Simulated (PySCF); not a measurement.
**USVWN5/def2-TZVPP run of CaF (SMILES [F][Ca])**

What is the vertical ionisation energy of CaF at USVWN5/def2-TZVPP? 

The calculation is run with PySCF 2.14.0.

7 further runs of the same task are left out: 1 that didn't finish, 6 set aside as unsound or not needed.

## 1. The system as given

CaF: 2 atoms, total charge 0, spin state doublet. As SMILES, `[F][Ca]`. Geometry: a GFN2-xTB relaxation, a rough one for these elements and not checked as a minimum.

Bond lengths: F1–Ca2 1.853 Å.

## 2. The energy at USVWN5/def2-TZVPP

mol.xyz

```xyz
2
CaF
F      0.000000     0.000000     0.000000
Ca     0.000000     0.000000     1.852950
```

input.py

```python
from pyscf import gto, dft

molecule = gto.M(
    atom='mol.xyz',
    verbose=3,
    max_memory=1860,
    basis='def2-tzvpp',
    spin=1,
)

mf = dft.UKS(molecule, xc='svwn')
mf.grids.level = 5
mf.conv_tol = 1e-10
mf.kernel()
if not mf.converged:
    mf = mf.newton().run(mf.mo_coeff, mf.mo_occ)

energy = mf.e_tot
print('E(%s) = %.9f' % ('SVWN5', energy))
```

On the command line:

```sh
$ OMP_NUM_THREADS=1 python input.py
```

Standard output:

```text
converged SCF energy = -775.064203612965  <S^2> = 0.75029764  2S+1 = 2.0002976
E(SVWN5) = -775.064203613
```

It took 5.4 s on 1 thread of Arm Neoverse V1, shared host; peak memory 0.21 GiB.

## 3. The singlet cation

input.py

```python
from pyscf import gto, dft

system = gto.M(
    atom='F 0.000000 0.000000 0.000000; Ca 0.000000 0.000000 1.852950',
    verbose=4,
    spin=0,
    max_memory=1860,
    basis='def2-tzvpp',
    charge=1,
)

ks = dft.RKS(system)
ks.xc = 'svwn'
ks.conv_tol = 1e-10
ks.grids.level = 5
ks.kernel()
if not ks.converged:
    ks = ks.newton().run(ks.mo_coeff, ks.mo_occ)

energy = ks.e_tot
print(f'total energy: {energy:.8f} hartree')
```

On the command line:

```sh
$ OMP_NUM_THREADS=1 python input.py
```

Standard output:

```text
PySCF version 2.14.0

[INPUT] num. atoms = 2
[INPUT] num. electrons = 28
[INPUT] charge = 1
[INPUT] spin (= nelec alpha-beta = 2S) = 0
[INPUT] symmetry False subgroup None
[INPUT] Mole.unit = angstrom
[INPUT] Symbol           X                Y                Z      unit          X                Y                Z       unit  Magmom
[INPUT]  1 F      0.000000000000   0.000000000000   0.000000000000 AA    0.000000000000   0.000000000000   0.000000000000 Bohr   0.0
[INPUT]  2 Ca     0.000000000000   0.000000000000   1.852950000000 AA    0.000000000000   0.000000000000   3.501568022513 Bohr   0.0

nuclear repulsion = 51.4055414153647
number of shells = 25
number of NR pGTOs = 119
number of NR cGTOs = 67
basis = def2-tzvpp
ecp = {}

******** <class 'pyscf.dft.rks.RKS'> ********
method = RKS
initial guess = minao
damping factor = 0
level_shift factor = 0
DIIS = <class 'pyscf.scf.diis.CDIIS'>
diis_start_cycle = 1
diis_space = 8
diis_damp = 0
SCF conv_tol = 1e-10
SCF conv_tol_grad = None
SCF max_cycles = 50
direct_scf = True
direct_scf_tol = 1e-13
XC library pyscf.dft.libxc version 7.0.0
    S. Lehtola, C. Steigemann, M. J.T. Oliveira, and M. A.L. Marques.,  SoftwareX 7, 1–5 (2018)
XC functionals = svwn
    P. A. M. Dirac.,  Math. Proc. Cambridge Philos. Soc. 26, 376 (1930)
    F. Bloch.,  Z. Phys. 57, 545 (1929)
    S. H. Vosko, L. Wilk, and M. Nusair.,  Can. J. Phys. 58, 1200 (1980)
radial grids:
    Treutler-Ahlrichs [JCP 102, 346 (1995); DOI:10.1063/1.469408] (M4) radial grids

becke partition: Becke, JCP 88, 2547 (1988); DOI:10.1063/1.454033
pruning grids: <function nwchem_prune>
grids dens level: 5
symmetrized grids: False
atomic radii adjust function: <function treutler_atomic_radii_adjust>
small_rho_cutoff = 0
Set gradient conv threshold to 1e-05
Initial guess from minao.
tot grids = 88616
init E= -774.968451527515
  HOMO = -0.508539385805193  LUMO = -0.137286970282027  gap/eV = 10.10229
cycle= 1 E= -774.730977127213  delta_E= 0.237  |g|= 0.789  |ddm|= 1.95
  HOMO = -0.327693344679548  LUMO = -0.306675070149296  gap/eV = 0.57194
cycle= 2 E= -769.373799579818  delta_E= 5.36  |g|= 5.32  |ddm|= 2.16
  HOMO = -0.449808343775876  LUMO = -0.273074400855086  gap/eV = 4.80918
cycle= 3 E= -774.797216388691  delta_E= -5.42  |g|= 0.615  |ddm|=  1.8
  HOMO = -0.495888997319839  LUMO = -0.292543614033698  gap/eV = 5.53331
cycle= 4 E= -774.84389113344  delta_E= -0.0467  |g|= 0.168  |ddm|= 0.204
  HOMO = -0.501081059501978  LUMO = -0.286977743360819  gap/eV = 5.82605
cycle= 5 E= -774.84881772765  delta_E= -0.00493  |g|= 0.0641  |ddm|= 0.0727
  HOMO = -0.508992214714231  LUMO = -0.286420220834535  gap/eV = 6.05649
cycle= 6 E= -774.849533515293  delta_E= -0.000716  |g|= 0.00282  |ddm|= 0.029
  HOMO = -0.509173844563084  LUMO = -0.286474776100062  gap/eV = 6.05995
cycle= 7 E= -774.849534462063  delta_E= -9.47e-07  |g|= 0.000631  |ddm|= 0.00123
  HOMO = -0.509165465379336  LUMO = -0.28648178693571  gap/eV = 6.05953
cycle= 8 E= -774.849534525701  delta_E= -6.36e-08  |g|= 9.54e-05  |ddm|= 0.000328
  HOMO = -0.509176539632348  LUMO = -0.286478968839616  gap/eV = 6.05991
cycle= 9 E= -774.849534527107  delta_E= -1.41e-09  |g|= 2.72e-05  |ddm|= 6.59e-05
  HOMO = -0.509173924903862  LUMO = -0.286479341511183  gap/eV = 6.05983
cycle= 10 E= -774.849534527254  delta_E= -1.46e-10  |g|= 4.61e-06  |ddm|= 1.33e-05
  HOMO = -0.509173401354728  LUMO = -0.286479317965665  gap/eV = 6.05981
cycle= 11 E= -774.849534527258  delta_E= -3.75e-12  |g|= 9.84e-08  |ddm|= 2.01e-06
  HOMO = -0.509173349978211  LUMO = -0.286479296846237  gap/eV = 6.05981
Extra cycle  E= -774.849534527257  delta_E= 3.41e-13  |g|= 2.25e-07  |ddm|= 1.37e-07
converged SCF energy = -774.849534527257
total energy: -774.84953453 hartree
```

Wall time 3.3 s (1 thread of Arm Neoverse V1, shared host); peak memory 0.21 GiB.

## 4. Outcome

Level: USVWN5/def2-TZVPP.

| quantity | value |
| --- | --- |
| doublet CaF: total energy | -775.06420 Eh |
| doublet CaF: dipole moment | 2.67 D |
| doublet CaF: HOMO energy (highest over α and β) | -3.56 eV |
| doublet CaF: LUMO energy (lowest over α and β) | -2.78 eV |
| doublet CaF: ⟨S²⟩ | 0.750 |
| singlet cation: total energy | -774.84953 Eh |
| singlet cation: HOMO energy | -13.86 eV |
| singlet cation: LUMO energy | -7.80 eV |
| singlet cation: HOMO–LUMO gap | 6.06 eV |
| vertical ionisation energy (to the singlet cation) | 5.841 eV |

**Reading.** The vertical ionisation energy comes to 5.84 eV (564 kJ/mol). 
